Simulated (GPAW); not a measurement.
Write an ASE script for GPAW 26.7.0 that does the following.

```yaml
Task: single point
Functional: PBE
Potentials_or_basis: GPAW PAW data sets (gpaw-data 1.2.1)
Cutoff: 800 eV
Basis: pw
k_mesh: 7 × 7 × 7
Occupations: fermi-dirac, width 0.05 eV
Spin: no spin polarisation
Maxiter: 150
```

The structure of BaWO3 lies in BaWO3.xyz:

```xyz
5
Lattice="4.1643560000 0.0000000000 0.0000000000 0.0000000000 4.1643560000 0.0000000000 0.0000000000 0.0000000000 4.1643560000" Properties=species:S:1:pos:R:3 pbc="T T T"
W      2.0754900443      2.1440145222      2.0756732759
Ba    -0.0035438670     -0.0498848205     -0.0264270032
O     -0.0085535872      2.1196738614      2.0353289950
O      2.0780053153      0.0207801364      2.0479220075
O      2.0934634048      2.0939756205     -0.0343517726
```

The cell comes from a database or a generator and needn't be the stable form of this composition.

The cell isn't the ideal one: atoms moved at random, drawn with an rms of 0.05 Å.

These files were run (other wordings do the same):

run.py

```python
from ase.dft.bandgap import bandgap
from ase.io import read, write
from ase.units import GPa
from gpaw import GPAW, PW

atoms = read('BaWO3.xyz')

calc = GPAW(mode=PW(800),
            xc='PBE',
            kpts={'size': (7, 7, 7), 'gamma': True},
            occupations={'name': 'fermi-dirac', 'width': 0.05},
            nbands=37,
            convergence={'density': 1e-05, 'energy': 1e-05},
            maxiter=150,
            txt='gpaw.txt')
atoms.calc = calc
energy = atoms.get_potential_energy()
forces = atoms.get_forces()
stress = atoms.get_stress()
calc.write('gs.gpw')
write('result.traj', atoms)
print(f'Energy: {energy:.6f} eV')
print('Forces (eV/A):')
print(forces.round(4))
print('Stress (GPa):', (stress / GPa).round(3))
print('Fermi level:', round(calc.get_fermi_level(), 4), 'eV')
print(f'Gap: {bandgap(calc)[0]:.4f} eV, direct: {bandgap(calc, direct=True)[0]:.4f} eV')
```

Potentials or basis: GPAW PAW data sets (gpaw-data 1.2.1), pw.

The run is started by

```sh
$ OMP_NUM_THREADS=1 python run.py
```

It gave:

```yaml
Pressure: -10.3 GPa
Largest_force: 0.989 eV/Å
Band_gap_on_the_k_mesh: none (metal or under the smearing width)
```

Wall time 8.5 min on 1 thread of Arm Neoverse V1 (shared host), peak memory 0.74 GiB.
